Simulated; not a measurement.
# PtSe2 (Sudovikovite): Wannier runs under varied settings

Which of these Wannier inputs for PtSe2 (Sudovikovite) end well? Each is run as it stands.

The COD entry's cell or inner coordinates are ideal or old and differ from later refinements, so a difference from it is no clean test against experiment.

Method: plane waves, PAW; the settings change from run to run, as each input shows.

1 further run of the same task is left out (it didn't finish).

### Step 1. The structure to begin with

Symmetry: P-3m1, No. 164, trigonal system. Conventional cell: a = 3.729 Å, b = 3.729 Å, c = 5.277 Å, α = 90.00°, β = 90.00°, γ = 120.00°. Pt (site symmetry -3m) has 6 Se at 2.51 Å as nearest neighbours. Around Se (site symmetry 3m) lie 3 Pt at 2.51 Å.

Coordinates:

```cif
data_structure
_symmetry_space_group_name_H-M 'P 1'
_symmetry_Int_Tables_number 1
_cell_length_a 3.7287
_cell_length_b 3.7287
_cell_length_c 5.2770
_cell_angle_alpha 90.000
_cell_angle_beta 90.000
_cell_angle_gamma 120.000
_cell_volume 63.54
loop_
_atom_site_label
_atom_site_type_symbol
_atom_site_fract_x
_atom_site_fract_y
_atom_site_fract_z
_atom_site_occupancy
Pt1 Pt 0.00000 0.00000 0.00000 1
Se1 Se 0.33333 0.66667 0.24622 1
Se2 Se 0.66667 0.33333 0.75378 1
```

The cell was relaxed beforehand with r2SCAN+rVV10; those runs aren't shown. No run includes spin-orbit coupling, which matters for Pt.

### Step 2. Input 1

Contents of input.yaml:

```yaml
crystal:
  lattice:
    - [3.7286599563, 0.0, 0.0]
    - [-1.8643299782, 3.2291142443, 0.0]
    - [0.0, 0.0, 5.2770335836]
  atoms:
    - { symbol: Pt, position: [0.0, 0.0, 0.0] }
    - { symbol: Se, position: [0.3333333333, 0.6666666667, 0.2462223015] }
    - { symbol: Se, position: [0.6666666667, 0.3333333333, 0.7537776985] }
kpoints:
  mp_grid: { grid: [6, 6, 4] }
  band_path:
    path:
      - [[0.0, 0.0, 0.0], [0.5, 8.500501095849e-18, -1.198551437804e-17], [0.3333333333333, 0.3333333333333, -4.794205751216e-18], [0.0, 0.0, 0.0], [-5.907224554785e-35, -3.173101724248e-34, 0.5], [0.5, 1.132891265163e-17, 0.5], [0.3333333333333, 0.3333333333333, 0.5], [-5.907224554785e-35, -3.173101724248e-34, 0.5]]
      - [[0.5, 1.132891265163e-17, 0.5], [0.5, 8.500501095849e-18, -1.198551437804e-17]]
      - [[0.3333333333333, 0.3333333333333, 0.5], [0.3333333333333, 0.3333333333333, -4.794205751216e-18]]
    npoints: 10
hamiltonian:
  xc: pbe
scf:
  occupations: { method: fermi_dirac, width: 0.02 }
  n_extra_bands: 12
output:
  forces: false
  stress: false
  eigenvalues: true
  wannier:
    kmesh: [6, 6, 4]
    projections:
      - { species: Se, l: s, shell: 4 }
      - { species: Se, l: p, shell: 4 }
      - { species: Pt, l: s, shell: 6 }
      - { species: Pt, l: p, shell: 6 }
    minimise: true
    write_hr: true
    conv_tol: 1.0e-08
    max_iter: 3000
    disentanglement: { window: [-13.33, 28.67], frozen_window: [4.67, 14.17] }
```

Started as:

```bash
> dft run input.yaml --threads 4 --pin off --max-ram 3686MiB --backend cpu --events-out ev --progress --plain --runs-dir out
```

The log of the run:

```text
Warning: RAYON_NUM_THREADS=4 ignored (pool sized by the plan → 4); use --threads N
Pt: the file doesn't list 6p, so it is added from the neutral free atom; the dataset's partial waves leave at most 1.5e-2 of an orbital's norm unspanned inside its sphere
scf.n_extra_bands = 12 over 25 filled bands (N_el = 50.0): the run solves 37 bands
Engine: dft, aarch64-unknown-linux-gnu
Pseudopotentials: kind: paw
Pseudopotential: Pt, paw, valence charge 18, recommended cutoff 420 eV (normal), Pt.paw
Pseudopotential: Se, paw, valence charge 16, recommended cutoff 420 eV (normal), Se.paw
Functional definition: PBE
  parameter kappa = 0.804
  parameter beta = 0.06672455060314922
  exchange = pbe_x(kappa = kappa, mu = beta*pi^2/3)
  correlation = pbe_c(beta = beta)
Crystal: 3 atoms, lattice volume = 63.537 Å³
Basis set: ecut = 420 eV, 1241 PW (Γ)
Bands: 37, of which v1, the nominal top of the filled ones, is band 25 counted from 1 (24 counted from 0)
Symmetry: 12 space group operations
Space group: P-3m1 (ITA 164), of the structure as read, at distance tolerance 4.0e-5 Å
k-points: 24 of 144
Non-local potential: Pt, projectors of the file, l = 0: 3, l = 1: 2, l = 2: 2, l = 3: 1
Non-local potential: Se, projectors of the file, l = 0: 2, l = 1: 2, l = 2: 3, l = 3: 1
PAW form: soft (Blöchl's): semilocal exchange-correlation on the pseudo side does not see the compensation charge
PAW one-centre angular grid: Pt, 590 points (default); XC on 64 Gauss nodes
PAW one-centre angular grid: Se, 590 points (default); XC on 64 Gauss nodes
Initial density: superposition of atomic densities (neutral atoms: chi_scale 0, normalization atom), corrected by the library's trained network
Initial wavefunctions: pseudopotential atomic-orbital guess
Functional: x = pbe(κ = 0.804, μ = 0.2195149727645171), c = pbe(β = 0.06672455060314922)
SCF iter   1: F=—  HF=-23462.313856 eV  |F-HF|=—  |Δ(HF+E_count)|=         —  Δρ=3.05e-3  dr2=4.40e-3  ethr=1.77e-3  ⟨swp⟩=6.0  Hψ=3746  notcnv=0  defer=8
preconditioner: auto → LDOS  [insulator: Δε(μ)=0.217 eV  Ē_g=14.168 eV  σ=0.020 eV  W_gap=0.77  n_scr=22 (ndim 8)  ℏωp=21.9 eV  f_vac=0.051  D(μ)=0.55/eV (n_scr^D=2)  ε∞_Penn≈3.4  β→1.0]
SCF iter   2: F=—  HF=-23462.315457 eV  |F-HF|=—  |Δ(HF+E_count)|=   1.60e-3  Δρ=1.57e-3  dr2=2.47e-3  ethr=8.80e-6  ⟨swp⟩=2.0  Hψ=1505  notcnv=0  defer=127
SCF iter   3: F=—  HF=-23462.314997 eV  |F-HF|=—  |Δ(HF+E_count)|=   4.60e-4  Δρ=3.12e-4  dr2=7.09e-5  ethr=4.95e-6  ⟨swp⟩=2.0  Hψ=1120  notcnv=0  defer=127
SCF iter   4: F=—  HF=-23462.314993 eV  |F-HF|=—  |Δ(HF+E_count)|=   3.57e-6  Δρ=4.08e-5  dr2=9.95e-7  ethr=1.42e-7  ⟨swp⟩=2.2  Hψ=1071  notcnv=0  defer=127
SCF iter   5: F=—  HF=-23462.314994 eV  |F-HF|=—  |Δ(HF+E_count)|=   8.42e-7  Δρ=1.23e-5  dr2=1.77e-7  ethr=1.99e-9  ⟨swp⟩=2.0  Hψ=1064  notcnv=0  defer=127
SCF iter   6: F=-23462.314994 eV  HF=-23462.314994 eV  |F-HF|=1.05e-8  |Δ(HF+E_count)|=   3.66e-9  Δρ=3.73e-6  dr2=5.92e-9  ethr=2.00e-10  ⟨swp⟩=6.7  Hψ=3060  notcnv=0
SCF 1 converged in 6 iterations: F = -23462.314994 eV  dr2 = 5.92e-9
NSCF: frozen V_eff on 93 k-points
NSCF: frozen V_eff on 27 k-points
the Wannier pass solved 27 of the 144 points of its mesh, and has the states at the others by symmetry: states obtained by the crystal's operations at points that were solved too leave a residual of 5.85e-13 eV (read by the count's bands and the next), within 1.11e-5 eV
NSCF: frozen V_eff on 27 k-points
the Wannier pass solved 27 of the 144 points of its mesh, and has the states at the others by symmetry: states obtained by the crystal's operations at points that were solved too leave a residual of 3.85e-13 eV (read by the count's bands and the next), within 1.11e-5 eV
SCF converged after 6 iterations
Free energy (F): -23462.314994 eV
Harris-Foulkes:  -23462.314994 eV  (|F-HF|=1.05e-8)
Internal energy: -23462.314277 eV  (E = F + TS)
E sigma→0 (E₀):  -23462.314636 eV
Entropy (-TS):   -0.000717 eV (-0.239 meV/atom)
Fermi energy:    12.504282 eV
--- Per-component energies (eV) ---
  E_band       = -994.510875
  E_kinetic    = 874.469173
  E_local      = -7041.580642  (includes V_loc(G=0)·N_el)
  E_nonlocal   = -990.557678
  E_hartree    = 3258.065793
  E_xc         = -470.532500
  E_vxc        = -499.698081  (∫ρ·V_xc dr)
  E_paw        = -13277.870384  (= ΣΔE_a)
  E_vpaw       = 146.727123  (= ΣTr[D̂ρ^β])
  E_aug_tail   = -0.000945  (compensation charges beyond the density's cutoff)
  E_ewald      = -5814.307093
  E_smearing   = -0.000717  (= −TS)
  E_closure    = 0.000000  (closes the sum)
  Σ components = -23462.314994   (vs F -23462.314994, Δ=0.00e0)
--- Band table (eV; the first three rows and the last of 24) ---
  k-point 0: bands = ["-86.9808", "-41.2164", "-41.2164", "-41.1491", "-35.9904", "-35.9904", "-35.9885", "-35.9885", "-35.9732", "-35.9732", "-35.9694", "-35.9694", "-35.9639", "-35.9635", "-2.9330", "-0.4585", "5.5239", "6.2517", "6.2517", "8.5799", "8.5799", "9.8966", "11.4752", "11.4752", "12.6740", "14.0156", "14.0156", "16.3410", "16.5097", "19.8763", "19.8763", "24.1697", "24.8172", "24.8904", "24.8904", "24.9052", "24.9052"]
  k-point 1: bands = ["-86.9808", "-41.2164", "-41.2164", "-41.1491", "-35.9904", "-35.9904", "-35.9886", "-35.9886", "-35.9728", "-35.9728", "-35.9697", "-35.9697", "-35.9639", "-35.9635", "-2.7501", "-0.8529", "6.1752", "6.2704", "6.2704", "8.5697", "8.5697", "9.8448", "11.2968", "11.2968", "11.5850", "14.3386", "14.3386", "16.7102", "17.6232", "19.6938", "19.6938", "22.6761", "23.1591", "23.1591", "23.4226", "24.7831", "25.5612"]
  k-point 2: bands = ["-86.9808", "-41.2164", "-41.2164", "-41.1491", "-35.9903", "-35.9903", "-35.9886", "-35.9886", "-35.9724", "-35.9724", "-35.9702", "-35.9702", "-35.9639", "-35.9635", "-2.4790", "-1.3101", "6.2893", "6.2893", "7.0078", "8.5602", "8.5602", "9.6136", "10.6919", "11.1403", "11.1403", "14.6651", "14.6651", "17.2525", "18.5808", "19.4505", "19.4505", "21.4668", "22.0616", "22.5629", "22.5629", "25.8848", "26.6876"]
  k-point 23: bands = ["-86.9806", "-41.2235", "-41.2235", "-41.1484", "-35.9899", "-35.9895", "-35.9895", "-35.9885", "-35.9724", "-35.9711", "-35.9711", "-35.9708", "-35.9633", "-35.9633", "-1.0344", "-1.0344", "6.2822", "6.2822", "6.3102", "8.0342", "8.0342", "8.5193", "8.9154", "10.0838", "10.0838", "14.2609", "14.2609", "18.7926", "19.5025", "19.5025", "20.0797", "22.4350", "22.6444", "22.6444", "23.6211", "25.4913", "25.4913"]
Error: a combination of the trial orbitals is all but absent from the optimal subspace at ik = 0: its weight there is 2.7e-15 of the largest combination's or less, which the computation cannot tell from zero, so that the projections give no starting gauge (the trial orbitals are those of output.wannier.projections, and ik = 0 is k-point 1 of the .win and .amn files); move output.wannier.disentanglement.frozen_window, whose bands are always kept in the subspace
```

Run time: 8 s. Hardware: 4 threads of Arm Neoverse V2, shared host; peak memory 0.46 GiB.

What is wrong: It ended in an error. Some combination of the trial orbitals has almost no weight, at one k point, in the states chosen from the window. Cure: choose trial orbitals that match the bands, or move the windows as the message advises.

### Step 3. Input 2

Changes to input.yaml since step 2:

```diff
@@ -21,3 +21,3 @@
   occupations: { method: fermi_dirac, width: 0.02 }
-  n_extra_bands: 12
+  n_extra_bands: 7
 output:
@@ -28,7 +28,3 @@
     kmesh: [6, 6, 4]
-    projections:
-      - { species: Se, l: s, shell: 4 }
-      - { species: Se, l: p, shell: 4 }
-      - { species: Pt, l: s, shell: 6 }
-      - { species: Pt, l: p, shell: 6 }
+    projections: [{ species: Pt, l: f }]
     minimise: true
@@ -36,3 +32,3 @@
     conv_tol: 1.0e-08
-    max_iter: 3000
+    max_iter: 1000
     disentanglement: { window: [-13.33, 28.67], frozen_window: [4.67, 14.17] }
```

Started as:

```bash
> dft run input.yaml --threads 4 --pin off --max-ram 3686MiB --backend cpu --events-out ev --progress --plain --runs-dir out
```

The log of the run:

```text
Error: inconsistent input (output.wannier.projections): output.wannier: the Pt pseudopotential carries no l=3 pseudo-atomic shell — pick an l its table provides
```

Run time: 0.05 s. Hardware: 4 threads of Arm Neoverse V2, shared host; peak memory 0.079 GiB.

**Diagnosis.** The program refused the input. Cure: project on valence shells.

### Step 4. Summary

```tsv
input	settings	ended	fault	time
1	PBE, 12 functions, 6×6×4, window -13.33 to 28.67 eV, frozen 4.67 to 14.17 eV	stopped by an error	some combination of the trial orbitals has almost no weight, at one k point, in the states chosen from the window	8 s
2	PBE, 7 functions, 6×6×4, window -13.33 to 28.67 eV, frozen 4.67 to 14.17 eV	refused	f orbitals are asked of an element that binds none here	0.05 s
```

In words: 1 stopped by an error, 1 refused. No run passed without a fault or warning, so no result is quoted.
